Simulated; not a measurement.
# Sr2MoO4 (I4/mmm): the volume at zero pressure, part 3 of 3

Aim: the volume at which the pressure of Sr2MoO4 (I4/mmm) vanishes.

DFT r²SCAN, scalar-relativistic, plane waves, PAW.

**4. Next volume, run 3**

File input.yaml:

```yaml
crystal:
  lattice:
    - [-1.9727462768, 1.9727462768, 6.3799117379]
    - [1.9727462768, -1.9727462768, 6.3799117379]
    - [1.9727462768, 1.9727462768, -6.3799117379]
  atoms:
    - { symbol: Sr, position: [0.3529312448, 0.3529312448, 0.0] }
    - { symbol: Sr, position: [0.6470687552, 0.6470687552, 0.0] }
    - { symbol: Mo, position: [0.0, 0.0, 0.0], spin: 0.94 }
    - { symbol: O, position: [0.5, 0.0, 0.5] }
    - { symbol: O, position: [0.0, 0.5, 0.5] }
    - { symbol: O, position: [0.8376312017, 0.8376312017, 0.0] }
    - { symbol: O, position: [0.1623687983, 0.1623687983, 0.0] }
basis:
  ecutwfc: 500
  ecutrho_ratio: 4
kpoints:
  mp_grid: { grid: [10, 10, 10] }
hamiltonian:
  xc: r2scan
scf:
  occupations: { method: gaussian, width: 0.05 }
output:
  forces: true
  stress: true
  eigenvalues: true
  populations: true
magnetization:
  spin_polarized: true
relax:
  f_tol: 0.01
  max_steps: 40
  cell: { stress_tol: 0.1, fix: [volume] }
```

Run with:

```
dft run input.yaml --threads 4 --pin off --max-ram 10240MiB --backend cpu --events-out ev --progress --plain --runs-dir out
```

What it wrote (excerpt; [...] marks lines left out):

```text
Warning: RAYON_NUM_THREADS=4 ignored (pool sized by the plan → 4); use --threads N
[...]
Pseudopotentials: kind: paw
Pseudopotential: Sr, paw, valence charge 10, recommended cutoff 500 eV (meta_gga), Sr.paw
Pseudopotential: Mo, paw, valence charge 14, recommended cutoff 500 eV (meta_gga), Mo.paw
Pseudopotential: O, paw, valence charge 6, recommended cutoff 500 eV (meta_gga), O.paw
Functional definition: r2SCAN
[...]
Crystal: 7 atoms, lattice volume = 99.316 Å³
[...]
    - { symbol: O, position: [0.8374599932200056, 0.8374599932200056, -6.624514596865275e-36] }
    - { symbol: O, position: [0.16254000677999453, 0.16254000677999453, -2.453606041954044e-36] }
--- Löwdin populations: 7 sites ---
  site symbol       q [e]    m [muB]
     0     Sr      8.2746     0.0094
     1     Sr      8.2746     0.0094
     2     Mo     12.7935     1.4142
     3      O      6.8662     0.0189
     4      O      6.8662     0.0189
     5      O      7.1412     0.0828
     6      O      7.1412     0.0828
  spilling = 0.011077 (of n_electrons = 58.000000)
```


How the relaxation went:

```
step  energy from step 1 (meV/atom)  largest force component (eV/Å)  pressure (GPa)  volume (Å³/atom)
   1                            0.0                           0.037            0.01            14.188
   2                            0.0                           0.025           -0.06            14.188
   3                            0.0                           0.021           -0.05            14.188
   4                            0.0                           0.001           -0.04            14.188
   5                            0.0                           0.001           -0.04            14.188
```

Step 1 is the start. Step 5 repeats the geometry before it on a plane-wave basis chosen anew for the final cell, which leaves the energy as it was.

In short: volume 14.188 Å³/atom, pressure -0.04 GPa, metallic, moments in the atoms' spheres Mo 0.85; O 0.07 μB.

**5. The runs together**

```csv
run,functional,volume (Å³/atom),pressure (GPa),energy from the first of its functional (meV/atom),k mesh
1,PBE,14.267,0.12,0.0,8×8×8
2,r2SCAN,14.267,-0.83,0.0,10×10×10
3,r2SCAN,14.188,-0.04,-0.2,10×10×10
```

The functional changes along the chain: a cheaper one finds the volume first.

**6. Outcome**

What follows sums up all 3 parts. Changes of volume or cell count from the first structure of part 1.

| quantity | value |
| --- | --- |
| volume | 14.188 Å³/atom |
| pressure | -0.04 GPa |
| conventional cell | a = 3.946 Å, b = 3.946 Å, c = 12.755 Å, α = 90.00°, β = 90.00°, γ = 90.00° |
| gap on the mesh | none (metal) |
| moments in the spheres | Mo 0.85; O 0.07 μB |

In words: The volume went from 14.04 to 14.19 Å³/atom (+1.0 %), where 0.04 GPa is left. Only the order of the starting moments is followed; others weren't tried in this session.

Wall time of the runs with 7 atoms in the input: PBE cell relaxation, 94 s; r2SCAN fixed-volume relaxation (2 runs), 6.4 to 9.3 min each. They ran on 4 threads of Arm Neoverse N1. The times give a sense of scale, and aren't a controlled comparison. The hosts were shared, and the program was a development build.
